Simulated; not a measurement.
# Mg2Zr3: what a guessed cell relaxes into

The task: take a trial cell of Mg2Zr3 to zero force and stress.

Method: DFT PBE, scalar-relativistic, plane waves, PAW.

2 further runs of the same task are left out: 1 that didn't finish, 1 set aside as unsound or not needed.

### 1 The starting structure

The structure is trigonal, space group P-3m1 (No. 164). The conventional cell has a = 4.365 Å, b = 4.365 Å, c = 6.849 Å, α = 90.00°, β = 90.00°, γ = 120.00°. Around Mg (site symmetry 3m) lie 4 Zr at 2.62 to 2.72 Å. Around Zr (site symmetry 3m) lie 4 Mg at 2.62 to 2.72 Å. Zr (site symmetry -3m) has 6 Mg at 3.04 Å as nearest neighbours.

As a file:

```cif
data_structure
_symmetry_space_group_name_H-M 'P-3m1'
_symmetry_Int_Tables_number 164
_cell_length_a 4.3645
_cell_length_b 4.3645
_cell_length_c 6.8487
_cell_angle_alpha 90.000
_cell_angle_beta 90.000
_cell_angle_gamma 120.000
_cell_volume 112.98
loop_
_atom_site_label
_atom_site_type_symbol
_atom_site_symmetry_multiplicity
_atom_site_Wyckoff_symbol
_atom_site_fract_x
_atom_site_fract_y
_atom_site_fract_z
_atom_site_occupancy
Mg1 Mg 2 d 0.66667 0.33333 0.25187 1
Zr1 Zr 2 d 0.33333 0.66667 0.14544 1
Zr2 Zr 1 b 0.00000 0.00000 0.50000 1
```

Recipe of the guess: species swapped into a database cell of Pm2O3 (P-3m1, No. 164), with Mg on the Pm sites and Zr on the O sites. The dimensions are guesses.

### 2 A first look at the guess

Input file input.yaml:

```yaml
crystal:
  lattice:
    - [4.36451737, 0.0, 0.0]
    - [-2.18225869, 3.77978292, 0.0]
    - [0.0, 0.0, 6.84873571]
  atoms:
    - { symbol: Mg, position: [0.66666667, 0.33333333, 0.25186658] }
    - { symbol: Mg, position: [0.33333333, 0.66666667, 0.74813342] }
    - { symbol: Zr, position: [0.33333333, 0.66666667, 0.14544214] }
    - { symbol: Zr, position: [0.0, 0.0, 0.5] }
    - { symbol: Zr, position: [0.66666667, 0.33333333, 0.85455786] }
basis:
  ecutwfc: 420
kpoints:
  mp_grid: { grid: [6, 6, 4] }
hamiltonian:
  xc: pbe
scf:
  occupations: { method: gaussian, width: 0.1 }
  lower_state_search: "off"
output:
  forces: true
  stress: true
  eigenvalues: true
```

Run with:

```
> dft run input.yaml --threads 1 --pin off --max-ram 2560MiB --backend cpu --events-out ev --progress --plain --runs-dir out
```

What it wrote (excerpt; [...] marks lines left out):

```text
Warning: RAYON_NUM_THREADS=1 ignored (pool sized by the plan → 1); use --threads N
[...]
Pseudopotentials: kind: paw
Pseudopotential: Mg, paw, valence charge 10, recommended cutoff 420 eV (normal), Mg.paw
Pseudopotential: Zr, paw, valence charge 12, recommended cutoff 420 eV (normal), Zr.paw
Functional definition: PBE
[...]
Crystal: 5 atoms, lattice volume = 112.983 Å³
Basis set: ecut = 420 eV, 2237 PW (Γ), exchange–correlation on 60×60×96 points (8 copies of the dense FFT grid, shifted against one another)
Bands: 34, of which v1, the nominal top of the filled ones, is band 28 counted from 1 (27 counted from 0)
Symmetry: 12 space group operations
Space group: P-3m1 (ITA 164), of the structure as read, at distance tolerance 4.8e-5 Å
k-points: 24 of 144
[...]
SCF iter   1: F=—  HF=-16394.139649 eV  |F-HF|=—  |Δ(HF+E_count)|=         —  Δρ=5.62e-3  dr2=1.21e-1  ethr=1.77e-3  ⟨swp⟩=4.9  Hψ=3190  notcnv=0
[...]
SCF iter   7: F=-16394.125734 eV  HF=-16394.125734 eV  |F-HF|=1.56e-8  |Δ(HF+E_count)|=   7.22e-8  Δρ=8.05e-6  dr2=9.73e-8  ethr=1.79e-10  ⟨swp⟩=6.3  Hψ=3433  notcnv=0
[...]
SCF converged after 7 iterations
Free energy (F): -16394.125734 eV
[...]
E sigma→0 (E₀):  -16394.108670 eV
Entropy (-TS):   -0.034129 eV (-6.826 meV/atom)
Fermi energy:    10.441142 eV
[...]
--- Forces (eV/Å), atoms counted from 1 ---
  atom   1  Mg     0.00000000     0.00000000     2.72396939
  atom   2  Mg    -0.00000000    -0.00000000    -2.72396939
  atom   3  Zr     0.00000000     0.00000000     0.29439196
  atom   4  Zr     0.00000000     0.00000000     0.00000000
  atom   5  Zr    -0.00000000    -0.00000000    -0.29439196
[...]
--- Stress (GPa, compression-positive) ---
       11.147715      -0.000000       0.000000
       -0.000000      11.147715       0.000000
        0.000000       0.000000       3.862142
  P = ⅓ Tr σ = 8.7192 GPa (87.192 kbar)
--- Band table (eV; the first three rows and the last of 24) ---
[...]
```

Run time: 5.2 s. Hardware: 1 thread of Arm Neoverse V1, shared host; peak memory 0.38 GiB.

The probe gives pressure 8.7 GPa, largest force 2.72 eV/Å, gap on this mesh none (metal). A cheap, loose relaxation comes first.

### 3 Coarse relaxation

Edit input.yaml of step 2 so:

```diff
@@ -24 +24,6 @@
   eigenvalues: true
+relax:
+  adjacent_minimum: "off"
+  f_tol: 0.04
+  max_steps: 70
+  cell: { stress_tol: 0.4 }
```

Run with:

```
> dft run input.yaml --threads 1 --pin off --max-ram 2560MiB --backend cpu --events-out ev --progress --plain --runs-dir out
```

What it wrote:

```text
Warning: RAYON_NUM_THREADS=1 ignored (pool sized by the plan → 1); use --threads N
Engine: dft, aarch64-unknown-linux-gnu
Pseudopotentials: kind: paw
Pseudopotential: Mg, paw, valence charge 10, recommended cutoff 420 eV (normal), Mg.paw
Pseudopotential: Zr, paw, valence charge 12, recommended cutoff 420 eV (normal), Zr.paw
Functional definition: PBE
  parameter kappa = 0.804
  parameter beta = 0.06672455060314922
  exchange = pbe_x(kappa = kappa, mu = beta*pi^2/3)
  correlation = pbe_c(beta = beta)
Crystal: 5 atoms, lattice volume = 112.983 Å³
Basis set: ecut = 420 eV, 2237 PW (Γ), exchange–correlation on 60×60×96 points (8 copies of the dense FFT grid, shifted against one another)
Bands: 34, of which v1, the nominal top of the filled ones, is band 28 counted from 1 (27 counted from 0)
Symmetry: 12 space group operations
Space group: P-3m1 (ITA 164), of the structure as read, at distance tolerance 4.8e-5 Å
k-points: 24 of 144
Non-local potential: Mg, projectors of the file, l = 0: 3, l = 1: 2, l = 2: 1
Non-local potential: Zr, projectors of the file, l = 0: 3, l = 1: 2, l = 2: 2, l = 3: 2
PAW form: soft (Blöchl's): semilocal exchange-correlation on the pseudo side does not see the compensation charge
PAW one-centre angular grid: Mg, 110 points (default); XC on 64 Gauss nodes
PAW one-centre angular grid: Zr, 590 points (default); XC on 64 Gauss nodes
Initial density: superposition of atomic densities (neutral atoms: chi_scale 0, normalization atom), corrected by the library's trained network
Initial wavefunctions: pseudopotential atomic-orbital guess
Functional: x = pbe(κ = 0.804, μ = 0.2195149727645171), c = pbe(β = 0.06672455060314922)
SCF iter   1: F=—  HF=-16394.139649 eV  |F-HF|=—  |Δ(HF+E_count)|=         —  Δρ=5.62e-3  dr2=1.21e-1  ethr=1.77e-3  ⟨swp⟩=4.9  Hψ=3190  notcnv=0
preconditioner: auto → Kerker (q_TF=auto, 2.427 Å⁻¹)  [metal: Δε(μ)=0.036 eV  Ē_g=2.847 eV  σ=0.100 eV  W_gap=0.20  n_scr=22 (ndim 8)  ℏωp=14.0 eV  f_vac=0.000  D(μ)=6.71/eV (n_scr^D=66)]
SCF iter   2: F=—  HF=-16394.130458 eV  |F-HF|=—  |Δ(HF+E_count)|=   9.19e-3  Δρ=3.05e-3  dr2=3.02e-2  ethr=2.15e-4  ⟨swp⟩=1.1  Hψ=1012  notcnv=0
SCF iter   3: F=—  HF=-16394.126301 eV  |F-HF|=—  |Δ(HF+E_count)|=   4.16e-3  Δρ=7.78e-4  dr2=1.65e-3  ethr=5.39e-5  ⟨swp⟩=2.0  Hψ=983  notcnv=0  defer=1
SCF iter   4: F=—  HF=-16394.125775 eV  |F-HF|=—  |Δ(HF+E_count)|=   5.26e-4  Δρ=2.30e-4  dr2=1.26e-4  ethr=2.95e-6  ⟨swp⟩=2.0  Hψ=1026  notcnv=0  defer=1
SCF iter   5: F=—  HF=-16394.125744 eV  |F-HF|=—  |Δ(HF+E_count)|=   3.12e-5  Δρ=1.05e-4  dr2=1.80e-5  ethr=2.24e-7  ⟨swp⟩=2.0  Hψ=1438  notcnv=0  defer=1
SCF iter   6: F=—  HF=-16394.125734 eV  |F-HF|=—  |Δ(HF+E_count)|=   9.37e-6  Δρ=3.21e-5  dr2=1.89e-6  ethr=3.21e-8  ⟨swp⟩=2.0  Hψ=1471  notcnv=0  defer=4
SCF iter   7: F=-16394.125734 eV  HF=-16394.125734 eV  |F-HF|=1.56e-8  |Δ(HF+E_count)|=   7.21e-8  Δρ=8.04e-6  dr2=9.73e-8  ethr=1.79e-10  ⟨swp⟩=6.2  Hψ=3433  notcnv=0
SCF 1 converged in 7 iterations: F = -16394.125734 eV  dr2 = 9.73e-8
relax step   1: F+E_penalty+E_count = -16394.12573429 eV  Δ(F+E_penalty+E_count) = +0.000e0 eV  max|allowed force component| = 2.724e0 eV/Å  Δτ_max = 0.0000 Å  P = +8.719 GPa  Ω = 112.983 Å³  (7 SCF iters, dr2 threshold 1.00e-7 eV, accepted)
Crystal: 5 atoms, lattice volume = 118.785 Å³
Basis set: ecut = 420 eV, 2345 PW (Γ), exchange–correlation on 60×60×96 points (8 copies of the dense FFT grid, shifted against one another)
Initial density: handed on by an earlier stage of this run
Initial wavefunctions: those handed on with the density
SCF iter   1: F=—  HF=-16395.603103 eV  |F-HF|=—  |Δ(HF+E_count)|=         —  Δρ=2.39e-2  dr2=4.43e0  ethr=3.10e-3  ⟨swp⟩=7.4  Hψ=3164  notcnv=0
preconditioner: auto → Kerker (q_TF=auto, 2.407 Å⁻¹)  [metal: Δε(μ)=0.009 eV  Ē_g=2.812 eV  σ=0.100 eV  W_gap=0.05  n_scr=22 (ndim 8)  ℏωp=13.6 eV  f_vac=0.000  D(μ)=5.67/eV (n_scr^D=42)]
SCF iter   2: F=—  HF=-16395.341843 eV  |F-HF|=—  |Δ(HF+E_count)|=   2.61e-1  Δρ=9.43e-3  dr2=7.24e-1  ethr=3.10e-3  ⟨swp⟩=1.2  Hψ=1014  notcnv=0  defer=4
SCF iter   3: F=—  HF=-16395.292129 eV  |F-HF|=—  |Δ(HF+E_count)|=   4.97e-2  Δρ=1.86e-3  dr2=4.50e-3  ethr=1.29e-3  ⟨swp⟩=2.2  Hψ=1064  notcnv=0  defer=16
SCF iter   4: F=—  HF=-16395.291680 eV  |F-HF|=—  |Δ(HF+E_count)|=   4.50e-4  Δρ=3.95e-4  dr2=7.26e-4  ethr=8.03e-6  ⟨swp⟩=2.0  Hψ=1204  notcnv=0  defer=17
SCF iter   5: F=—  HF=-16395.291601 eV  |F-HF|=—  |Δ(HF+E_count)|=   7.85e-5  Δρ=1.10e-4  dr2=2.58e-5  ethr=1.30e-6  ⟨swp⟩=2.1  Hψ=978  notcnv=0  defer=17
SCF iter   6: F=—  HF=-16395.291584 eV  |F-HF|=—  |Δ(HF+E_count)|=   1.67e-5  Δρ=3.69e-5  dr2=4.02e-6  ethr=4.60e-8  ⟨swp⟩=2.2  Hψ=1273  notcnv=0  defer=18
SCF iter   7: F=-16395.291584 eV  HF=-16395.291584 eV  |F-HF|=8.73e-8  |Δ(HF+E_count)|=   4.19e-7  Δρ=9.12e-6  dr2=2.34e-7  ethr=8.93e-10  ⟨swp⟩=7.2  Hψ=3541  notcnv=0
the search or the solves at the SCF's close seem to have found levels that the self-consistency loop had missed (the run counts 1). By its estimate they hold under 1e-12 electrons; where the run keeps them, the occupations were computed again with them
SCF 2 converged in 7 iterations: F = -16395.291584 eV  dr2 = 2.34e-7
relax step   2: F+E_penalty+E_count = -16395.29158394 eV  Δ(F+E_penalty+E_count) = -1.166e0 eV  max|allowed force component| = 1.657e0 eV/Å  Δτ_max = 0.1999 Å  P = +2.918 GPa  Ω = 118.785 Å³  energy of the carried Pulay correction = -4.063e-4 eV  (7 SCF iters, dr2 threshold 5.00e-7 eV, accepted)
Crystal: 5 atoms, lattice volume = 120.187 Å³
Basis set: ecut = 420 eV, 2369 PW (Γ), exchange–correlation on 60×60×96 points (8 copies of the dense FFT grid, shifted against one another)
iter 1 solved again at ethr=1.06e-3 eV; its pass at ethr=3.10e-3 eV (dr2=5.96e-1 eV) is discarded
SCF iter   1: F=—  HF=-16396.068441 eV  |F-HF|=—  |Δ(HF+E_count)|=         —  Δρ=9.58e-3  dr2=6.12e-1  ethr=1.06e-3  ⟨swp⟩=1.0  Hψ=4161  notcnv=0
preconditioner: auto → Kerker (q_TF=auto, 2.402 Å⁻¹)  [metal: Δε(μ)=0.047 eV  Ē_g=2.782 eV  σ=0.100 eV  W_gap=0.26  n_scr=22 (ndim 8)  ℏωp=13.5 eV  f_vac=0.000  D(μ)=6.03/eV (n_scr^D=54)]
SCF iter   2: F=—  HF=-16396.033307 eV  |F-HF|=—  |Δ(HF+E_count)|=   3.51e-2  Δρ=4.39e-3  dr2=1.04e-1  ethr=1.06e-3  ⟨swp⟩=1.0  Hψ=816  notcnv=0
SCF iter   3: F=—  HF=-16396.025706 eV  |F-HF|=—  |Δ(HF+E_count)|=   7.60e-3  Δρ=1.20e-3  dr2=2.29e-3  ethr=1.87e-4  ⟨swp⟩=1.7  Hψ=838  notcnv=0
SCF iter   4: F=—  HF=-16396.025467 eV  |F-HF|=—  |Δ(HF+E_count)|=   2.39e-4  Δρ=1.73e-4  dr2=5.52e-5  ethr=4.09e-6  ⟨swp⟩=2.0  Hψ=1207  notcnv=0
SCF iter   5: F=—  HF=-16396.025414 eV  |F-HF|=—  |Δ(HF+E_count)|=   5.28e-5  Δρ=5.25e-5  dr2=3.98e-6  ethr=9.86e-8  ⟨swp⟩=2.2  Hψ=1388  notcnv=0
SCF iter   6: F=-16396.025414 eV  HF=-16396.025414 eV  |F-HF|=1.71e-7  |Δ(HF+E_count)|=   3.43e-7  Δρ=1.48e-5  dr2=4.03e-7  ethr=8.93e-10  ⟨swp⟩=6.8  Hψ=3557  notcnv=0
SCF 3 converged in 6 iterations: F = -16396.025414 eV  dr2 = 4.03e-7
relax step   3: F+E_penalty+E_count = -16396.02541371 eV  Δ(F+E_penalty+E_count) = -7.338e-1 eV  max|allowed force component| = 1.023e0 eV/Å  Δτ_max = 0.1950 Å  P = +0.732 GPa  Ω = 120.187 Å³  energy of the carried Pulay correction = -5.014e-4 eV  (6 SCF iters, dr2 threshold 5.00e-7 eV, accepted)
[... 12 lines left out ...]
relax step   4: F+E_penalty+E_count = -16396.56248228 eV  Δ(F+E_penalty+E_count) = -5.371e-1 eV  max|allowed force component| = 4.582e-1 eV/Å  Δτ_max = 0.1720 Å  P = +0.678 GPa  Ω = 118.796 Å³  energy of the carried Pulay correction = -4.070e-4 eV  (7 SCF iters, dr2 threshold 5.00e-7 eV, accepted)
[... 11 lines left out ...]
relax step   5: F+E_penalty+E_count = -16396.77814619 eV  Δ(F+E_penalty+E_count) = -2.157e-1 eV  max|allowed force component| = 3.194e-1 eV/Å  Δτ_max = 0.1020 Å  P = +0.814 GPa  Ω = 118.253 Å³  energy of the carried Pulay correction = -3.699e-4 eV  (6 SCF iters, dr2 threshold 5.00e-7 eV, accepted)
[... 11 lines left out ...]
relax step   6: F+E_penalty+E_count = -16396.79828441 eV  Δ(F+E_penalty+E_count) = -2.014e-2 eV  max|allowed force component| = 3.115e-2 eV/Å  Δτ_max = 0.0498 Å  P = -0.320 GPa  Ω = 119.975 Å³  energy of the carried Pulay correction = -4.871e-4 eV  (6 SCF iters, dr2 threshold 5.00e-7 eV, accepted)
[... 13 lines left out ...]
relax step   7: F+E_penalty+E_count = -16396.79923605 eV  Δ(F+E_penalty+E_count) = -9.516e-4 eV  max|allowed force component| = 7.433e-3 eV/Å  Δτ_max = 0.0089 Å  P = -0.015 GPa  Ω = 119.441 Å³  energy of the carried Pulay correction = -4.510e-4 eV  (6 SCF iters, dr2 threshold 4.39e-7 eV, accepted)
Basis set: ecut = 420 eV, 2275 PW (Γ), exchange–correlation on 72×72×80 points (8 copies of the dense FFT grid, shifted against one another)
Initial wavefunctions: pseudopotential atomic-orbital guess (no wavefunctions were taken with the density)
iter 1 solved again at ethr=4.33e-8 eV; its pass at ethr=3.10e-3 eV (dr2=2.42e-5 eV) is discarded
SCF iter   1: F=—  HF=-16396.801237 eV  |F-HF|=—  |Δ(HF+E_count)|=         —  Δρ=1.66e-4  dr2=3.20e-6  ethr=4.33e-8  ⟨swp⟩=3.2  Hψ=5533  notcnv=0
preconditioner: auto → Kerker (q_TF=auto, 2.405 Å⁻¹)  [metal: Δε(μ)=0.019 eV  Ē_g=2.836 eV  σ=0.100 eV  W_gap=0.11  n_scr=22 (ndim 8)  ℏωp=13.6 eV  f_vac=0.000  D(μ)=4.29/eV (n_scr^D=22)]
SCF iter   2: F=—  HF=-16396.801366 eV  |F-HF|=—  |Δ(HF+E_count)|=   1.29e-4  Δρ=8.65e-5  dr2=8.63e-7  ethr=5.71e-9  ⟨swp⟩=3.0  Hψ=1590  notcnv=0
SCF iter   3: F=—  HF=-16396.801377 eV  |F-HF|=—  |Δ(HF+E_count)|=   1.08e-5  Δρ=7.27e-6  dr2=1.08e-8  ethr=1.54e-9  ⟨swp⟩=2.0  Hψ=1238  notcnv=0
iter 4 did not close the SCF: its close was put off for the readings that it lacked (scf_convergence_deferred on its scf_iter line)
SCF iter   4: F=-16396.801377 eV  HF=-16396.801377 eV  |F-HF|=5.13e-10  |Δ(HF+E_count)|=   4.16e-8  Δρ=1.05e-6  dr2=1.11e-9  ethr=1.93e-11  ⟨swp⟩=2.0  Hψ=1436  notcnv=0
iter 5 did not close the SCF: its close was put off for the readings that it lacked (scf_convergence_deferred on its scf_iter line)
SCF iter   5: F=-16396.801377 eV  HF=-16396.801377 eV  |F-HF|=7.64e-11  |Δ(HF+E_count)|=  7.75e-10  Δρ=2.12e-7  dr2=1.61e-10  ethr=1.98e-12  ⟨swp⟩=2.2  Hψ=951  notcnv=0
SCF iter   6: F=-16396.801377 eV  HF=-16396.801377 eV  |F-HF|=1.09e-11  |Δ(HF+E_count)|=  3.27e-11  Δρ=7.77e-8  dr2=2.08e-11  ethr=1.00e-12  ⟨swp⟩=2.0  Hψ=2349  notcnv=0
SCF 8 converged in 6 iterations: F = -16396.801377 eV  dr2 = 2.08e-11
relax step   8: F+E_penalty+E_count = -16396.80137657 eV  Δ(F+E_penalty+E_count) = -2.141e-3 eV  max|allowed force component| = 7.489e-3 eV/Å  Δτ_max = 0.0000 Å  P = +0.012 GPa  Ω = 119.441 Å³  stress off target by 1.93e-2 GPa  SCF on the basis re-selected at this cell (its energy is not comparable with the rows above)  (6 SCF iters)
basis re-selected at this cell: Δ(F+E_penalty+E_count) = -2.141e-3 eV, ΔP = +0.027 GPa vs the last step (what re-selecting the basis moved, of the pressure what is left beyond the Pulay correction that the steps carried, after the strain that the cell walked since its last selection, with what the two solves' SCF thresholds leave and, on support functions, any second-order correction that the steps lacked; it is no measure of the basis error at this ecutwfc). The dense FFT grid was sized anew with the basis: this SCF ran on 36×36×40 points, the steps before it on 30×30×48, so part of this shift can come from that change (see relax.cell in the input reference). This SCF's stress stands 1.93e-2 GPa from its target on what of the cell is left free (relax.cell.stress_tol is 4.00e-1 GPa) and its largest allowed force component is 7.49e-3 eV/Å (relax.f_tol is 4.00e-2 eV/Å): within both
SCF converged after 6 iterations
Free energy (F): -16396.801377 eV
Harris-Foulkes:  -16396.801377 eV  (|F-HF|=1.09e-11)
Internal energy: -16396.779904 eV  (E = F + TS)
E sigma→0 (E₀):  -16396.790640 eV
Entropy (-TS):   -0.021473 eV (-4.295 meV/atom)
Fermi energy:    9.864498 eV
--- Per-component energies (eV) ---
  E_band       = -1048.372401
  E_kinetic    = 1143.346967
  E_local      = -5470.582498  (includes V_loc(G=0)·N_el)
  E_nonlocal   = 434.560644
  E_hartree    = 1890.206559
  E_xc         = -539.311208
  E_vxc        = -642.768907  (∫ρ·V_xc dr)
  E_paw        = -9445.276112  (= ΣΔE_a)
  E_vpaw       = -293.341613  (= ΣTr[D̂ρ^β])
  E_aug_tail   = 0.000068  (compensation charges beyond the density's cutoff)
  E_ewald      = -4409.724323
  E_smearing   = -0.021473  (= −TS)
  E_closure    = -0.000000  (closes the sum)
  Σ components = -16396.801377   (vs F -16396.801377, Δ=0.00e0)
--- Forces (eV/Å), atoms counted from 1 ---
  atom   1  Mg     0.00000000    -0.00000000     0.00748888
  atom   2  Mg    -0.00000000     0.00000000    -0.00748888
  atom   3  Zr     0.00000000    -0.00000000    -0.00241887
  atom   4  Zr    -0.00000000     0.00000000     0.00000000
  atom   5  Zr    -0.00000000     0.00000000     0.00241887
  max |Σ_I F_I| component: 2.31e-18 eV/Å
--- Stress (GPa, compression-positive) ---
        0.019324      -0.000000       0.000000
        0.000000       0.019324      -0.000000
        0.000000       0.000000      -0.002841
  P = ⅓ Tr σ = 0.0119 GPa (0.119 kbar)
--- Band table (eV; the first three rows and the last of 24) ---
  k-point 0: bands = ["-64.7914", "-64.7904", "-39.0769", "-39.0367", "-38.9942", "-31.5533", "-31.5533", "-31.5475", "-31.5475", "-31.5445", "-31.5402", "-17.1352", "-17.1352", "-17.1297", "-17.1283", "-17.1283", "-17.1097", "-16.9430", "-16.9321", "-16.9321", "3.9193", "7.6352", "7.8647", "8.5814", "8.5814", "8.9647", "8.9647", "9.4992", "9.4992", "10.9126", "11.6471", "11.6471", "11.8015", "11.8015"]
  k-point 1: bands = ["-64.7914", "-64.7904", "-39.0743", "-39.0413", "-38.9922", "-31.5532", "-31.5532", "-31.5475", "-31.5475", "-31.5444", "-31.5398", "-17.1667", "-17.1667", "-17.1544", "-17.0874", "-17.0874", "-17.0698", "-16.9606", "-16.9415", "-16.9415", "4.2085", "6.7461", "8.1869", "8.3444", "8.3444", "9.0334", "9.0334", "9.7947", "9.7947", "10.9100", "11.0805", "11.0805", "12.5310", "12.5656"]
  k-point 2: bands = ["-64.7914", "-64.7904", "-39.0710", "-39.0465", "-38.9905", "-31.5532", "-31.5532", "-31.5475", "-31.5475", "-31.5443", "-31.5395", "-17.1795", "-17.1795", "-17.1659", "-17.0629", "-17.0629", "-17.0290", "-16.9922", "-16.9533", "-16.9533", "4.6998", "5.8986", "8.1698", "8.1698", "8.3327", "9.3763", "9.3763", "9.5026", "9.5026", "11.3512", "11.6001", "11.6001", "11.8117", "11.9441"]
  k-point 23: bands = ["-64.7909", "-64.7909", "-39.0671", "-39.0202", "-39.0202", "-31.5536", "-31.5516", "-31.5516", "-31.5465", "-31.5408", "-31.5408", "-17.2307", "-17.2307", "-17.2219", "-17.0470", "-17.0470", "-17.0276", "-16.9392", "-16.9392", "-16.9278", "7.0190", "7.0190", "7.6100", "7.8322", "7.8322", "9.1482", "9.8486", "9.8486", "10.1144", "10.2930", "10.2930", "10.7324", "11.7066", "11.7113"]
--- Relaxed structure (7 steps of the walk, 7 accepted, 1 SCFs on fresh bases) ---
  F+E_penalty+E_count = -16396.80137657 eV   max|allowed force component| = 7.489e-3 eV/Å   (the final SCF, on the basis selected at the relaxed cell)
  cell:  # Å, volume = 119.4414 Å³
    - [4.807677034994752, 3.1798634108683745e-9, -4.395246772183602e-18]
    - [-2.403838520251218, 4.163570443906571, 2.197623388609399e-18]
    - [-6.896955828513916e-18, 1.02770921602722e-32, 5.966969394330289]
  atoms:
    - { symbol: Mg, position: [0.6666666666666665, 0.3333333333333333, 0.3515737137745015] }
    - { symbol: Mg, position: [0.33333333333333337, 0.6666666666666667, 0.6484262862254985] }
    - { symbol: Zr, position: [0.33333333333333337, 0.6666666666666667, 0.1461181894620339] }
    - { symbol: Zr, position: [-9.62964972193618e-35, -8.152552606716442e-35, 0.4999999999999999] }
    - { symbol: Zr, position: [0.6666666666666665, 0.3333333333333333, 0.8538818105379659] }
```

It took 46 s on 1 thread of Arm Neoverse V1, shared host; peak memory 0.41 GiB.

Relaxation path:

```csv
step,energy from step 1 (eV/cell),largest force component (eV/Å),pressure (GPa),volume (Å³)
1,0.0000,2.7240,8.72,112.98
2,-1.1658,1.6567,2.92,118.79
3,-1.8997,1.0229,0.73,120.19
4,-2.4367,0.4582,0.68,118.80
5,-2.6524,0.3194,0.81,118.25
6,-2.6725,0.0312,-0.32,119.98
7,-2.6735,0.0074,-0.01,119.44
8,-2.6756,0.0075,0.01,119.44
```

Step 1 is the start. Step 8 repeats the geometry before it on a plane-wave basis chosen anew for that cell, so its energy need not be comparable with the rows above.

|  | before | after | change |
| --- | --- | --- | --- |
| a (Å) | 4.365 | 4.808 | +10.2 % |
| b (Å) | 4.365 | 4.808 | +10.2 % |
| c (Å) | 6.849 | 5.967 | -12.9 % |
| volume (Å³/atom) | 22.60 | 23.89 | +5.7 % |
| shortest distance (Å) | 2.623 | 2.914 | +11.1 % |
| space group (0.01 Å) | P-3m1 | P-3m1 | same |

The run keeps the 12 symmetry operations of the start, so it could not have lowered the symmetry.

(Continued in part 2 of 2.)
